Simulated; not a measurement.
# BeLi+ (singlet): one geometry, many settings at distance Li1–Be2 = 4.081 Å, part 2 of 2

Gaussian basis; the settings change from run to run.

## Step 7: MP2 on RHF/cc-pVDZ

File in.yaml:

```yaml
crystal:
  periodic: [false, false, false]
  atoms:
    - {symbol: Li, position_ang: [0.000000, 0.000000, 0.000000]}
    - {symbol: Be, position_ang: [0.000000, 0.000000, 4.081000]}
basis:
  gaussian: {orbitals: cc-pVDZ, fitting: {mean_field: def2-universal-jkfit}}
total_charge: 1
magnetization: {spin_polarized: false}
correlation: {method: mp2, electrons: outside_noble_gas}
```

Started as:

```sh
$ dft run in.yaml --threads 1 --pin off --events-out ev --progress --plain --max-ram 2393MiB
```

Output:

```text
Functional definition: HF
  name "HF"
  cite "Fock, Z. Phys. 61, 126 (1930) doi:10.1007/BF01340294"
  parent pbe
  exchange = exact_x
  correlation = 0
102 factors; integrals over basis functions are off by at most 3.2e-1 eV
mean field evaluation 1: about -593.5619 eV, gradient 2.7e0 eV
mean field evaluation 2: about -593.6622 eV, gradient 8.3e-1 eV
mean field evaluation 4: about -593.6746 eV, gradient 6.8e-4 eV
mean field -593.67459843 eV, -21.8171390850 hartree, gradient 3.1e-7 eV, S^2 0.000000; 0 other end points of the search recorded, 0 dependent functions left out; unrestricted orbitals would lower it
mean field evaluation 8: about -593.6786 eV, gradient 2.6e-1 eV
2 core orbitals not correlated: weight in the atoms' cores, before any rotation towards them, 1.000 or more for the frozen orbitals, at most 0.000 for the correlated occupied ones
reference -593.67459843 eV, -21.8171390850 hartree; 1, 1 occupied and 25, 25 virtual orbitals, 102 factors
second order -0.67915742 eV of doubles, -0.00000000 eV of singles
Total energy: -594.35375584 eV, -21.8420976598 hartree
```

It took 0.09 s on 1 thread of Arm Neoverse N1, shared host.

## Step 8: BCCD on RHF/6-31G

File in.yaml:

```yaml
crystal:
  periodic: [false, false, false]
  atoms:
    - {symbol: Li, position_ang: [0.000000, 0.000000, 0.000000]}
    - {symbol: Be, position_ang: [0.000000, 0.000000, 4.081000]}
basis:
  gaussian: {orbitals: 6-31G}
total_charge: 1
magnetization: {spin_polarized: false}
hamiltonian: {pseudopotentials: {relativity: scalar}}
correlation: {method: bccd, electrons: valence}
```

Launched as before.

Output:

```text
Functional definition: HF
  name "HF"
  cite "Fock, Z. Phys. 61, 126 (1930) doi:10.1007/BF01340294"
  parent pbe
  exchange = exact_x
  correlation = 0
251 factors; integrals over basis functions are off by at most 2.7e-4 eV
mean field evaluation 1: about -593.5082 eV, gradient 2.8e0 eV
mean field evaluation 2: about -593.5081 eV, gradient 2.8e0 eV
mean field evaluation 4: about -593.6376 eV, gradient 1.7e-1 eV
mean field evaluation 8: about -593.6381 eV, gradient 4.9e-7 eV
mean field evaluation 16: about -593.6381 eV, gradient 8.6e-7 eV
mean field -593.63805195 eV, -21.8157960269 hartree, gradient 8.6e-7 eV, S^2 0.000000; 0 other end points of the search recorded, 0 dependent functions left out; unrestricted orbitals would lower it
reference -593.63805195 eV, -21.8157960269 hartree; 3, 3 occupied and 15, 15 virtual orbitals, 251 factors
second order -0.63604283 eV of doubles, -0.00000000 eV of singles
cycle   1  -0.91183744 eV  change   -2.8e-1 eV  update   8.0e-2
cycle   2  -1.17369331 eV  change   -2.6e-1 eV  update   4.3e-2
cycle   3  -1.17529096 eV  change   -1.6e-3 eV  update   8.3e-3
cycle   4  -1.17949762 eV  change   -4.2e-3 eV  update   3.5e-3
cycle   5  -1.18224296 eV  change   -2.7e-3 eV  update   9.4e-4
cycle   6  -1.18132711 eV  change    9.2e-4 eV  update   2.6e-4
cycle   7  -1.18105330 eV  change    2.7e-4 eV  update   7.2e-5
cycle   8  -1.18121647 eV  change   -1.6e-4 eV  update   3.1e-5
cycle   9  -1.18117527 eV  change    4.1e-5 eV  update   9.8e-6
cycle  10  -1.18117718 eV  change   -1.9e-6 eV  update   2.6e-6
Total energy: -594.81922913 eV, -21.8592034875 hartree
Relativity: scalar
```

It took 0.27 s on 1 thread of Arm Neoverse N1, shared host.

From the report: correlation -1.1812 eV; largest double amplitude 0.15.

## Step 9: CCSDT on UHF/def2-TZVP

File in.yaml:

```yaml
crystal:
  periodic: [false, false, false]
  atoms:
    - {symbol: Li, position_ang: [0.000000, 0.000000, 0.000000]}
    - {symbol: Be, position_ang: [0.000000, 0.000000, 4.081000]}
basis:
  gaussian: {orbitals: def2-TZVP}
total_charge: 1
magnetization: {spin_polarized: true, initial_magnetization: 0}
hamiltonian: {pseudopotentials: {relativity: none}}
correlation: {method: ccsdt, electrons: all, diis_vectors: 4}
scf: {lower_state_search: light}
```

Launched as before.

Output:

```text
Functional definition: HF
  name "HF"
  cite "Fock, Z. Phys. 61, 126 (1930) doi:10.1007/BF01340294"
  parent pbe
  exchange = exact_x
  correlation = 0
515 factors; integrals over basis functions are off by at most 1.6e-7 eV
mean field evaluation 1: about -593.5713 eV, gradient 2.0e0 eV
mean field evaluation 2: about -593.5713 eV, gradient 2.0e0 eV
mean field evaluation 4: about -593.6814 eV, gradient 1.3e-1 eV
mean field evaluation 8: about -593.6819 eV, gradient 2.4e-6 eV
mean field evaluation 16: about -593.7082 eV, gradient 2.2e-4 eV
mean field evaluation 32: about -579.7553 eV, gradient 1.3e1 eV
mean field evaluation 64: about -593.5512 eV, gradient 1.9e0 eV
mean field evaluation 96: about -591.0373 eV, gradient 1.3e-2 eV
mean field evaluation 128: about -588.2962 eV, gradient 4.8e0 eV
mean field -593.70824032 eV, -21.8183754020 hartree, gradient 2.1e-6 eV, S^2 0.222783; 8 other end points of the search recorded, 0 dependent functions left out
determinant -593.70824032 eV, -21.8183754020 hartree, with singles and doubles -596.64172868 eV, -21.9261791109 hartree
determinant -591.03731632 eV, -21.7202207553 hartree, with singles and doubles -593.87124207 eV, -21.8243656055 hartree
determinant -593.68185851 eV, -21.8174058882 hartree, with singles and doubles -596.65406224 eV, -21.9266323605 hartree
determinant -593.70824032 eV, -21.8183754020 hartree, with singles and doubles -596.64092251 eV, -21.9261494846 hartree
determinant -593.68185851 eV, -21.8174058882 hartree, with singles and doubles -596.64172864 eV, -21.9261791093 hartree
reference -593.68185851 eV, -21.8174058882 hartree; 3, 3 occupied and 30, 30 virtual orbitals, 515 factors
second order -2.28531164 eV of doubles, -0.00000000 eV of singles
cycle   1  -2.70502042 eV  change   -4.2e-1 eV  update   7.2e-2
cycle   2  -2.96635209 eV  change   -2.6e-1 eV  update   4.0e-2
cycle   3  -2.96341259 eV  change    2.9e-3 eV  update   7.8e-3
cycle   4  -2.96599286 eV  change   -2.6e-3 eV  update   3.2e-3
cycle   5  -2.96913708 eV  change   -3.1e-3 eV  update   1.4e-3
cycle   6  -2.96786218 eV  change    1.3e-3 eV  update   3.7e-4
cycle   7  -2.96783286 eV  change    2.9e-5 eV  update   1.4e-4
cycle   8  -2.96778091 eV  change    5.2e-5 eV  update   6.3e-5
cycle   9  -2.96784600 eV  change   -6.5e-5 eV  update   3.2e-5
cycle  10  -2.96787212 eV  change   -2.6e-5 eV  update   1.2e-5
cycle  11  -2.96787629 eV  change   -4.2e-6 eV  update   4.7e-6
cycle  12  -2.96787590 eV  change    3.9e-7 eV  update   2.1e-6
cycle  13  -2.96787480 eV  change    1.1e-6 eV  update   7.3e-7
cycle  14  -2.96787390 eV  change    9.0e-7 eV  update   3.8e-7
cycle  15  -2.96787362 eV  change    2.8e-7 eV  update   1.8e-7
Total energy: -596.64973213 eV, -21.9264732321 hartree
```

Run time: 4.3 s. Hardware: 1 thread of Arm Neoverse N1, shared host.

From the report: ⟨S²⟩ of the determinant 0.000 (pure singlet: 0.00); correlation -2.9679 eV; T1 0.016; largest double amplitude 0.12.

## Step 10: BCCD on UHF/aug-cc-pVDZ

File in.yaml:

```yaml
crystal:
  periodic: [false, false, false]
  atoms:
    - {symbol: Li, position_ang: [0.000000, 0.000000, 0.000000]}
    - {symbol: Be, position_ang: [0.000000, 0.000000, 4.081000]}
basis:
  gaussian: {orbitals: aug-cc-pVDZ}
total_charge: 1
magnetization: {spin_polarized: true, initial_magnetization: 0}
correlation: {method: bccd, electrons: outside_noble_gas}
```

Launched as before.

Output:

```text
Functional definition: HF
  name "HF"
  cite "Fock, Z. Phys. 61, 126 (1930) doi:10.1007/BF01340294"
  parent pbe
  exchange = exact_x
  correlation = 0
408 factors; integrals over basis functions are off by at most 4.3e-4 eV
mean field evaluation 1: about -593.5694 eV, gradient 1.9e0 eV
mean field evaluation 2: about -593.5696 eV, gradient 1.9e0 eV
mean field evaluation 4: about -593.6790 eV, gradient 9.7e-2 eV
mean field evaluation 8: about -593.6793 eV, gradient 2.2e-6 eV
mean field evaluation 16: about -593.7115 eV, gradient 1.7e-3 eV
mean field evaluation 32: about -593.6793 eV, gradient 3.9e-5 eV
mean field evaluation 64: about -591.0650 eV, gradient 8.6e-1 eV
mean field evaluation 96: about -591.0334 eV, gradient 1.9e-2 eV
mean field -593.71151999 eV, -21.8184959276 hartree, gradient 2.1e-6 eV, S^2 0.244660; 7 other end points of the search recorded, 0 dependent functions left out
determinant -593.71151999 eV, -21.8184959276 hartree, with singles and doubles -594.84855950 eV, -21.8602813587 hartree
determinant -591.03344205 eV, -21.7200783783 hartree, with singles and doubles -592.11435537 eV, -21.7598012101 hartree
2 core orbitals not correlated: weight in the atoms' cores, before any rotation towards them, 1.000 or more for the frozen orbitals, at most 0.000 for the correlated occupied ones
reference -593.71151999 eV, -21.8184959276 hartree; 1, 1 occupied and 43, 43 virtual orbitals, 408 factors
second order -0.51237953 eV of doubles, -0.00000000 eV of singles
cycle   1  -1.18984318 eV  change   -6.9e-2 eV  update   3.8e-2
cycle   2  -1.15605963 eV  change    3.4e-2 eV  update   1.7e-2
cycle   3  -1.14261737 eV  change    1.3e-2 eV  update   1.0e-2
cycle   4  -1.13557538 eV  change    7.0e-3 eV  update   6.2e-3
cycle   5  -1.13488603 eV  change    6.9e-4 eV  update   3.2e-3
cycle   6  -1.13581189 eV  change   -9.3e-4 eV  update   1.5e-3
cycle   7  -1.13668115 eV  change   -8.7e-4 eV  update   6.5e-4
cycle   8  -1.13712388 eV  change   -4.4e-4 eV  update   3.0e-4
cycle   9  -1.13720213 eV  change   -7.8e-5 eV  update   1.1e-4
cycle  10  -1.13717664 eV  change    2.5e-5 eV  update   3.5e-5
cycle  11  -1.13715551 eV  change    2.1e-5 eV  update   1.4e-5
cycle  12  -1.13714684 eV  change    8.7e-6 eV  update   4.7e-6
cycle  13  -1.13714546 eV  change    1.4e-6 eV  update   1.3e-6
Total energy: -594.84866546 eV, -21.8602852527 hartree
```

Wall time 1.5 s (1 thread of Arm Neoverse N1, shared host).

From the report: ⟨S²⟩ of the determinant 0.245 (pure singlet: 0.00); correlation -1.1371 eV; largest double amplitude 0.08.

## Step 11: The runs in one table

 † marks a result that the program doubts.

```csv
level,correlated,functions,energy (eV),time
CCSDT(Q)/pcseg-2 (on PBE0 orbitals),outside noble gas,30,-594.6363,1.7 s
"NEVPT2(6,5)/cc-pVDZ (lowest root of an average, beside a point charge)",all,28,-592.5007,0.87 s
"NEVPT4(SD)(4,5)/6-31G (mean of several states, beside a point charge) †",valence,18,-592.5970,0.93 s
CCSDT on RHF/6-31G,all,18,-594.7348,0.36 s
CCSD/6-31++G** (on PBE0 orbitals),all,38,-594.8621,2.7 s
MP2 on RHF/cc-pVDZ,outside noble gas,28,-594.3538,0.09 s
BCCD on RHF/6-31G (relativity set),valence,18,-594.8192,0.27 s
CCSDT on UHF/def2-TZVP,all,33,-596.6497,4.3 s
BCCD on UHF/aug-cc-pVDZ,outside noble gas,46,-594.8487,1.5 s
```

## Step 12: Summary of results

This closing draws on all 2 parts.

| quantity | value |
| --- | --- |
| runs | 9 |
| quickest | MP2 on RHF/cc-pVDZ, 0.09 s |
| slowest | CCSDT on UHF/def2-TZVP, 4.3 s |

In words: Total energies in different bases, with other cores or another treatment of relativity can't be set against each other. CCSDT on UHF/def2-TZVP took 48 times as long as MP2 on RHF/cc-pVDZ; the jobs differ in more than the method.
